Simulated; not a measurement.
# LaCo5 (P6/mmm): which magnetic order lies lowest, part 2 of 4

Aim: at the geometry relaxed with parallel moments, start LaCo5 (P6/mmm) in several magnetic orders and compare their energies.

DFT r²SCAN, scalar-relativistic, plane waves, PAW. The steps go on from the part before.

## 3. Ferromagnetic, larger cell

input.yaml reads:

```yaml
crystal:
  lattice:
    - [5.1447758247, 0.0, 0.0]
    - [-2.5723879124, 4.4555065609, 0.0]
    - [0.0, 0.0, 7.6806003932]
  atoms:
    - { symbol: La, position: [0.0, 0.0, 0.0] }
    - { symbol: Co, position: [0.3333333333, 0.6666666667, 0.0], spin: 1.5 }
    - { symbol: Co, position: [0.6666666667, 0.3333333333, 0.0], spin: 1.5 }
    - { symbol: Co, position: [0.5, 0.0, 0.25], spin: 1.5 }
    - { symbol: Co, position: [0.5, 0.5, 0.25], spin: 1.5 }
    - { symbol: Co, position: [0.0, 0.5, 0.25], spin: 1.5 }
    - { symbol: La, position: [0.0, 0.0, 0.5] }
    - { symbol: Co, position: [0.3333333333, 0.6666666667, 0.5], spin: 1.5 }
    - { symbol: Co, position: [0.6666666667, 0.3333333333, 0.5], spin: 1.5 }
    - { symbol: Co, position: [0.5, 0.0, 0.75], spin: 1.5 }
    - { symbol: Co, position: [0.5, 0.5, 0.75], spin: 1.5 }
    - { symbol: Co, position: [0.0, 0.5, 0.75], spin: 1.5 }
basis:
  ecutwfc: 500
  ecutrho_ratio: 4
kpoints:
  mp_grid: { grid: [8, 8, 4] }
hamiltonian:
  xc: r2scan
scf:
  occupations: { method: gaussian, width: 0.05 }
  lower_state_search: "off"
output:
  forces: true
  stress: true
  eigenvalues: true
  populations: true
magnetization:
  spin_polarized: true
```

Started as:

```
> dft run input.yaml --threads 4 --pin off --max-ram 10240MiB --backend cpu --events-out ev --progress --plain --runs-dir out
```

The log of the run:

```text
Warning: RAYON_NUM_THREADS=4 ignored (pool sized by the plan → 4); use --threads N
La: projections on atomic orbitals take those of the free atom [Kr 4d10] 4f0 5s2 5p6 5d1 6s2, of charge +0.00 (hamiltonian.pseudopotentials.projection_atoms); the dataset's partial waves leave at most 1.9e-5 of an orbital's norm unspanned inside its sphere
Engine: dft, x86_64-unknown-linux-gnu
Pseudopotentials: kind: paw
Pseudopotential: La, paw, valence charge 11, recommended cutoff 500 eV (meta_gga), La.paw
Pseudopotential: Co, paw, valence charge 17, recommended cutoff 500 eV (meta_gga), Co.paw
Functional definition: r2SCAN
  parameter k0 = 0.174
  parameter k1 = 0.065
  parameter a1 = 4.9479
  exchange = r2scan_x(k0 = k0, k1 = k1, a1 = a1)
  correlation = r2scan_c
Crystal: 12 atoms, lattice volume = 176.059 Å³
Basis set: ecut = 500 eV, 4493 PW (Γ), exchange–correlation on 160×160×240 points (64 copies of the dense FFT grid, shifted against one another)
Bands: 125, of which v1, the nominal top of the filled ones, is band 96 counted from 1 (95 counted from 0)
Symmetry: 48 space group operations
Space group: P6/mmm (ITA 191), of the structure as read, at distance tolerance 5.6e-5 Å
Magnetic group: BNS 191.233 (UNI 1463), of the structure as read, at distance tolerance 5.6e-5 Å
k-points: 30 of 256
Non-local potential: La, projectors of the file, l = 0: 3, l = 1: 2, l = 2: 2, l = 3: 3
Non-local potential: Co, projectors of the file, l = 0: 3, l = 1: 2, l = 2: 3, l = 3: 1
PAW form: soft (Blöchl's): semilocal exchange-correlation on the pseudo side does not see the compensation charge
PAW frozen core: La, regenerated for the run's functional (the file was generated under x = pbe(κ = 0.804, μ = 0.2195149727645171), c = pbe(β = 0.06672455060314922))
PAW frozen core: Co, regenerated for the run's functional (the file was generated under x = pbe(κ = 0.804, μ = 0.2195149727645171), c = pbe(β = 0.06672455060314922))
PAW one-centre angular grid: La, 974 points (default); XC on 160 Gauss nodes
PAW one-centre angular grid: Co, 590 points (default); XC on 160 Gauss nodes
Initial density: superposition of atomic densities (chi_scale 0.1, normalization cell, long waves kept (reshape's long-wave potential 0.00 eV rms))
Starting moments: Σ|m| = 15 μB on 10 of 12 sites
Initial wavefunctions: pseudopotential atomic-orbital guess
Functional: x = r2scan, c = r2scan; τ floored in thin density (d = 2e-4 eV/Å³)
SCF iter   1: F=-63835.154698 eV  HF=-63842.181042 eV  |F-HF|=7.03e0  |Δ(HF+E_count)|=         —  Δρ=9.39e-2 (↑1.65e-2 ↓9.39e-2)  dr2=1.09e1  dr2_τ=2.24e-1  dr2_m=3.31e0  M=15.496 μB ∫|m|=16.909 μB  β_m=1.00  ethr=3.10e-3  ⟨swp⟩=4.6  Hψ=23224  notcnv=0  defer=13
preconditioner: auto → Kerker (q_TF=auto, 2.768 Å⁻¹)  [metal: Δε(μ)=0.002 eV  Ē_g=6.303 eV  σ=0.050 eV  W_gap=0.03  n_scr=54 (ndim 8)  ℏωp=29.1 eV  f_vac=0.000  D(μ)=22.86/eV (n_scr^D=310)]
spin=Collinear: Kerker preconditioning applied to the charge; magnetization (m = ρ↑ − ρ↓) channel mixes plain (no charge-response kernel on spin).
SCF iter   2: F=-63830.697955 eV  HF=-63842.403932 eV  |F-HF|=1.17e1  |Δ(HF+E_count)|=   2.23e-1  Δρ=9.28e-2 (↑1.76e-2 ↓9.28e-2)  dr2=1.52e1  dr2_τ=1.18e-1  dr2_m=3.03e0  M=14.927 μB ∫|m|=17.828 μB  β_m=0.30  ethr=3.10e-3  ⟨swp⟩=2.6  Hψ=12626  notcnv=0  defer=984  κ⁻¹=1.0e0(r=1)
SCF iter   3: F=-63840.597540 eV  HF=-63842.898982 eV  |F-HF|=2.30e0  |Δ(HF+E_count)|=   4.95e-1  Δρ=4.19e-2 (↑1.57e-2 ↓4.19e-2)  dr2=3.92e0  dr2_τ=8.68e-2  dr2_m=5.88e-1  M=15.080 μB ∫|m|=18.374 μB  β_m=0.30  ethr=3.10e-3  ⟨swp⟩=2.2  Hψ=9440  notcnv=0  defer=995  κ⁻¹=6.0e-2(r=2)
SCF iter   4: F=-63843.642448 eV  HF=-63843.301036 eV  |F-HF|=3.41e-1  |Δ(HF+E_count)|=   4.02e-1  Δρ=1.93e-2 (↑1.34e-2 ↓1.93e-2)  dr2=5.23e-1  dr2_τ=3.49e-2  dr2_m=3.05e-1  M=15.274 μB ∫|m|=18.882 μB  β_m=1.00  ethr=2.04e-3  ⟨swp⟩=2.0  Hψ=8561  notcnv=0  defer=1001  κ⁻¹=2.2e-4(r=3)
SCF iter   5: F=-63842.634351 eV  HF=-63843.737009 eV  |F-HF|=1.10e0  |Δ(HF+E_count)|=   4.36e-1  Δρ=2.95e-2 (↑1.47e-2 ↓2.95e-2)  dr2=1.91e0  dr2_τ=7.94e-3  dr2_m=3.36e-1  M=15.140 μB ∫|m|=19.422 μB  β_m=0.30  ethr=2.72e-4  ⟨swp⟩=3.0  Hψ=14087  notcnv=0  defer=1008  κ⁻¹=6.2e-5(r=4)
SCF iter   6: F=-63843.695070 eV  HF=-63843.909685 eV  |F-HF|=2.15e-1  |Δ(HF+E_count)|=   1.73e-1  Δρ=1.46e-2 (↑1.21e-2 ↓1.46e-2)  dr2=5.72e-1  dr2_τ=2.34e-2  dr2_m=1.30e-1  M=15.259 μB ∫|m|=19.720 μB  β_m=0.30  ethr=2.72e-4  ⟨swp⟩=2.2  Hψ=9270  notcnv=0  defer=1009  κ⁻¹=2.2e-5(r=5)
SCF iter   7: F=-63843.819441 eV  HF=-63843.990398 eV  |F-HF|=1.71e-1  |Δ(HF+E_count)|=   8.07e-2  Δρ=1.78e-2 (↑6.80e-3 ↓1.78e-2)  dr2=4.34e-1  dr2_τ=4.07e-3  dr2_m=1.70e-1  M=15.432 μB ∫|m|=20.072 μB  β_m=0.30  ethr=2.72e-4  ⟨swp⟩=2.3  Hψ=9645  notcnv=0  defer=1005  κ⁻¹=5.0e-6(r=6)
SCF iter   8: F=-63844.114039 eV  HF=-63844.094398 eV  |F-HF|=1.96e-2  |Δ(HF+E_count)|=   1.04e-1  Δρ=1.44e-2 (↑5.03e-3 ↓1.44e-2)  dr2=1.56e-1  dr2_τ=9.25e-3  dr2_m=1.37e-1  M=15.635 μB ∫|m|=20.355 μB  β_m=1.00  ethr=2.26e-4  ⟨swp⟩=2.0  Hψ=8322  notcnv=0  defer=1007  κ⁻¹=4.9e-6(r=7)
SCF iter   9: F=-63844.112303 eV  HF=-63844.129376 eV  |F-HF|=1.71e-2  |Δ(HF+E_count)|=   3.50e-2  Δρ=8.59e-3 (↑3.05e-3 ↓8.59e-3)  dr2=1.84e-1  dr2_τ=2.32e-3  dr2_m=1.65e-2  M=15.704 μB ∫|m|=20.663 μB  β_m=1.00  ethr=8.10e-5  ⟨swp⟩=2.0  Hψ=10013  notcnv=0  defer=1007  κ⁻¹=3.1e-7(r=8)
SCF iter  10: F=-63844.037904 eV  HF=-63844.181817 eV  |F-HF|=1.44e-1  |Δ(HF+E_count)|=   5.24e-2  Δρ=9.50e-3 (↑4.71e-3 ↓9.50e-3)  dr2=3.00e-1  dr2_τ=2.93e-3  dr2_m=1.00e-2  M=15.760 μB ∫|m|=20.846 μB  β_m=1.20  ethr=8.10e-5  ⟨swp⟩=1.5  Hψ=7696  notcnv=0  defer=1002
[... 1 line left out ...]
spin-set hold released at iteration 10 (site moments contracting): the magnetisation degrees of freedom join the quasi-Newton model from the next iteration; the mixer history was flushed
[... 7 lines left out ...]
SCF iter  18: F=-63844.281218 eV  HF=-63844.281377 eV  |F-HF|=1.59e-4  |Δ(HF+E_count)|=   4.70e-4  Δρ=3.85e-4 (↑2.07e-4 ↓3.85e-4)  dr2=4.17e-4  dr2_τ=2.53e-6  dr2_m=2.70e-5  M=15.908 μB ∫|m|=21.229 μB  β_m=1.20  ethr=3.17e-7  ⟨swp⟩=2.0  Hψ=10383  notcnv=0  defer=1002  κ⁻¹=4.1e-6(r=8)
SCF iter  19: F=-63844.281419 eV  HF=-63844.281364 eV  |F-HF|=5.51e-5  |Δ(HF+E_count)|=   1.35e-5  Δρ=1.39e-4 (↑1.39e-4 ↓1.03e-4)  dr2=5.83e-5  dr2_τ=9.49e-7  dr2_m=4.89e-6  M=15.914 μB ∫|m|=21.240 μB  β_m=1.20  ethr=2.17e-7  ⟨swp⟩=2.0  Hψ=9384  notcnv=0  defer=1002  κ⁻¹=3.6e-6(r=8)
SCF iter  20: F=-63844.281477 eV  HF=-63844.281478 eV  |F-HF|=1.76e-6  |Δ(HF+E_count)|=   1.15e-4  Δρ=1.27e-4 (↑5.07e-5 ↓1.27e-4)  dr2=3.23e-5  dr2_τ=4.50e-7  dr2_m=4.46e-6  M=15.909 μB ∫|m|=21.226 μB  β_m=1.20  ethr=3.03e-8  ⟨swp⟩=2.0  Hψ=12718  notcnv=0  defer=1002  κ⁻¹=8.4e-5(r=8)
SCF iter  21: F=-63844.281483 eV  HF=-63844.281490 eV  |F-HF|=6.80e-6  |Δ(HF+E_count)|=   1.12e-5  Δρ=1.11e-4 (↑4.40e-5 ↓1.11e-4)  dr2=2.56e-5  dr2_τ=2.39e-7  dr2_m=3.02e-6  M=15.908 μB ∫|m|=21.223 μB  β_m=1.20  ethr=1.68e-8  ⟨swp⟩=2.0  Hψ=9215  notcnv=0  defer=1002  κ⁻¹=4.6e-5(r=8)
SCF iter  22: F=-63844.281494 eV  HF=-63844.281493 eV  |F-HF|=1.06e-6  |Δ(HF+E_count)|=   3.85e-6  Δρ=6.28e-5 (↑3.38e-5 ↓6.28e-5)  dr2=8.70e-6  dr2_τ=1.13e-7  dr2_m=1.07e-6  M=15.906 μB ∫|m|=21.219 μB  β_m=1.20  ethr=1.33e-8  ⟨swp⟩=2.0  Hψ=9124  notcnv=0  defer=1002  κ⁻¹=1.6e-4(r=8)
SCF iter  23: F=-63844.281500 eV  HF=-63844.281496 eV  |F-HF|=4.51e-6  |Δ(HF+E_count)|=   2.36e-6  Δρ=1.65e-5 (↑1.65e-5 ↓1.28e-5)  dr2=3.77e-7  dr2_τ=1.30e-8  dr2_m=1.71e-7  M=15.905 μB ∫|m|=21.218 μB  β_m=1.20  ethr=4.53e-9  ⟨swp⟩=2.0  Hψ=11958  notcnv=0  defer=1002  κ⁻¹=2.5e-5(r=8)
SCF iter  24: F=-63844.281501 eV  HF=-63844.281499 eV  |F-HF|=2.07e-6  |Δ(HF+E_count)|=   3.00e-6  Δρ=1.10e-5 (↑1.10e-5 ↓8.55e-6)  dr2=1.68e-7  dr2_τ=5.69e-9  dr2_m=6.38e-8  M=15.905 μB ∫|m|=21.219 μB  β_m=1.20  ethr=1.97e-10  ⟨swp⟩=2.0  Hψ=12297  notcnv=0  defer=1002  κ⁻¹=3.6e-5(r=8)
SCF iter  25: F=-63844.281501 eV  HF=-63844.281501 eV  |F-HF|=5.82e-8  |Δ(HF+E_count)|=   2.39e-6  Δρ=5.49e-6 (↑3.48e-6 ↓5.49e-6)  dr2=8.12e-8  dr2_τ=8.87e-10  dr2_m=7.28e-9  M=15.906 μB ∫|m|=21.221 μB  β_m=1.20  ethr=5.21e-11  ⟨swp⟩=10.3  Hψ=35000  notcnv=0  κ⁻¹=3.2e-5(r=8)
SCF iter  26: F=-63844.281501 eV  HF=-63844.281501 eV  |F-HF|=6.99e-8  |Δ(HF+E_count)|=   2.29e-8  Δρ=7.71e-6 (↑2.32e-6 ↓7.71e-6)  dr2=9.36e-8  dr2_τ=8.62e-10  dr2_m=1.60e-8  M=15.906 μB ∫|m|=21.222 μB  β_m=1.20  ethr=4.23e-11  ⟨swp⟩=4.5  Hψ=25925  notcnv=0  κ⁻¹=1.6e-5(r=8)
SCF iter  27: F=-63844.281501 eV  HF=-63844.281501 eV  |F-HF|=2.47e-8  |Δ(HF+E_count)|=   1.35e-7  Δρ=2.18e-6 (↑1.77e-6 ↓2.18e-6)  dr2=1.17e-8  dr2_τ=1.80e-10  dr2_m=2.61e-10  M=15.906 μB ∫|m|=21.222 μB  ethr=4.23e-11  ⟨swp⟩=4.0  Hψ=23168  notcnv=0
SCF 1 converged in 27 iterations: F = -63844.281501 eV  dr2 = 1.17e-8
this state was not tested for a lower state beside it, because the mixer in use, unlike msr1, does not test its closes by its own steps (another_mixer; see scf.mixing.algorithm and scf.lower_state_search)
SCF converged after 27 iterations
Magnetization: 15.9060 μB (103.9530 up, 88.0470 down)
Absolute magnetization: 21.2303 μB (∫|ρ↑−ρ↓|, with the PAW one-centre terms)
Spin contamination: 1.3158 ħ² per cell (⟨S²⟩ above its minimum at these occupations)
Per-site moments (μB) at R_I (Å): [(-0.25873951769798587, 1.2252643042566072), (1.8657497358527508, 1.0013392191880393), (1.8657497358527504, 1.0013392191880393), (1.8357209006874167, 1.0013392191880393), (1.8357209006874153, 1.0013392191880395), (1.8357209006874167, 1.0013392191880393), (-0.25873951769798587, 1.2252643042566072), (1.8657497358527504, 1.0013392191880393), (1.8657497358527504, 1.0013392191880393), (1.8357209006874167, 1.0013392191880393), (1.8357209006874153, 1.0013392191880395), (1.8357209006874167, 1.0013392191880393)]
Free energy (F): -63844.281501 eV
Harris-Foulkes:  -63844.281501 eV  (|F-HF|=2.47e-8)
Internal energy: -63844.262890 eV  (E = F + TS)
E sigma→0 (E₀):  -63844.272196 eV
Entropy (-TS):   -0.018611 eV (-1.551 meV/atom)
Fermi energy:    16.295810 eV
--- Per-component energies (eV) ---
  E_band       = -3108.435920
  E_kinetic    = 4929.851053
  E_local      = -36161.300382  (includes V_loc(G=0)·N_el)
  E_nonlocal   = 4753.151327
  E_hartree    = 15517.349060
  E_xc         = -1839.204328
  E_vxc        = -2617.944876  (∫ρ·V_xc dr)
  E_paw        = -26119.236698  (= ΣΔE_a)
  E_vpaw       = -5210.526628  (= ΣTr[D̂ρ^β])
  E_aug_tail   = 0.000345  (compensation charges beyond the density's cutoff)
  E_vtau       = 163.625594  (kinetic-family band-sum trace: ∫τ·v_τ [+ j·A + Jᵃ·Aᵃ] dr)
  E_ewald      = -24922.058229
  E_core_change = -2.815037  (= ΣΔE_core)
  E_smearing   = -0.018611  (= −TS)
  E_closure    = -0.000000  (closes the sum)
  Σ components = -63844.281501   (vs F -63844.281501, Δ=0.00e0)
--- Forces (eV/Å), atoms counted from 1 ---
  atom   1  La     0.00000000     0.00000000     0.00000000
  atom   2  Co     0.00000000     0.00000000    -0.00000000
  atom   3  Co    -0.00000000    -0.00000000     0.00000000
  atom   4  Co     0.00000000     0.00000000     0.00000000
  atom   5  Co     0.00000000     0.00000000     0.00000000
  atom   6  Co    -0.00000000     0.00000000     0.00000000
  atom   7  La    -0.00000000     0.00000000     0.00000000
  atom   8  Co     0.00000000     0.00000000    -0.00000000
  atom   9  Co    -0.00000000    -0.00000000     0.00000000
  atom  10  Co     0.00000000     0.00000000     0.00000000
  atom  11  Co     0.00000000     0.00000000     0.00000000
  atom  12  Co     0.00000000    -0.00000000     0.00000000
  max |Σ_I F_I| component: 1.39e-17 eV/Å
--- Stress (GPa, compression-positive) ---
       -0.045743      -0.000000      -0.000000
       -0.000000      -0.045743       0.000000
       -0.000000       0.000000      -0.283518
  P = ⅓ Tr σ = -0.1250 GPa (-1.250 kbar)
--- Band table (eV; the first three rows and the last of 60) ---
[... 4 lines left out ...]
--- Löwdin populations: 12 sites ---
  site symbol       q [e]    m [muB]
     0     La     11.5611    -0.7153
     1     Co     16.6620     1.8475
     2     Co     16.6620     1.8475
     3     Co     16.6785     1.8153
     4     Co     16.6785     1.8153
     5     Co     16.6785     1.8153
     6     La     11.5611    -0.7153
     7     Co     16.6620     1.8475
     8     Co     16.6620     1.8475
     9     Co     16.6785     1.8153
    10     Co     16.6785     1.8153
    11     Co     16.6785     1.8153
  spilling = 0.011244 (of n_electrons = 192.000000)
```

Run time: 92 s. Hardware: 4 threads of Intel Xeon Platinum 8175M at 2.50GHz (Skylake/Cascade Lake), shared host; peak memory 2.1 GiB.

This gives: volume 14.672 Å³/atom, pressure -0.13 GPa, a metal on this mesh, moments in the atoms' spheres La -0.26; Co 1.87, 1.84 μB.

## 4. Antiferromagnetic, propagation vector (0, 0, 1/2)

input.yaml: that of step 3 with these lines changed.

```diff
@@ -13,7 +13,7 @@
     - { symbol: La, position: [0.0, 0.0, 0.5] }
-    - { symbol: Co, position: [0.3333333333, 0.6666666667, 0.5], spin: 1.5 }
-    - { symbol: Co, position: [0.6666666667, 0.3333333333, 0.5], spin: 1.5 }
-    - { symbol: Co, position: [0.5, 0.0, 0.75], spin: 1.5 }
-    - { symbol: Co, position: [0.5, 0.5, 0.75], spin: 1.5 }
-    - { symbol: Co, position: [0.0, 0.5, 0.75], spin: 1.5 }
+    - { symbol: Co, position: [0.3333333333, 0.6666666667, 0.5], spin: -1.5 }
+    - { symbol: Co, position: [0.6666666667, 0.3333333333, 0.5], spin: -1.5 }
+    - { symbol: Co, position: [0.5, 0.0, 0.75], spin: -1.5 }
+    - { symbol: Co, position: [0.5, 0.5, 0.75], spin: -1.5 }
+    - { symbol: Co, position: [0.0, 0.5, 0.75], spin: -1.5 }
 basis:
```

Started as:

```
> dft run input.yaml --threads 4 --pin off --max-ram 10240MiB --backend cpu --events-out ev --progress --plain --runs-dir out
```

The log of the run (excerpt; [...] marks lines left out):

```text
Warning: RAYON_NUM_THREADS=4 ignored (pool sized by the plan → 4); use --threads N
La: projections on atomic orbitals take those of the free atom [Kr 4d10] 4f0 5s2 5p6 5d1 6s2, of charge +0.00 (hamiltonian.pseudopotentials.projection_atoms); the dataset's partial waves leave at most 1.9e-5 of an orbital's norm unspanned inside its sphere
[...]
[... 2 set-up lines as earlier in the session ...]
[...]
--- Löwdin populations: 12 sites ---
  site symbol       q [e]    m [muB]
     0     La     11.5703    -0.0225
     1     Co     16.6571     1.7682
     2     Co     16.6571     1.7682
     3     Co     16.6928     1.7853
     4     Co     16.6928     1.7853
     5     Co     16.6928     1.7853
     6     La     11.5703     0.0225
     7     Co     16.6571    -1.7682
     8     Co     16.6571    -1.7682
     9     Co     16.6928    -1.7853
    10     Co     16.6928    -1.7853
    11     Co     16.6928    -1.7853
  spilling = 0.010802 (of n_electrons = 192.000000)
```

Run time: 1.9 min. Hardware: 4 threads of Intel Xeon Platinum 8175M at 2.50GHz (Skylake/Cascade Lake), shared host; peak memory 1.9 GiB.

This gives: volume 14.672 Å³/atom, pressure 0.24 GPa, metallic, moments in the atoms' spheres Co 1.77, 1.79, -1.77, -1.79 μB.

In this order, neighbours among magnetic atoms: 4.8 of 7.2 parallel, 1.2 of 1.2 parallel (shell by shell, nearest first).

(Part 2 of 4 ends here.)
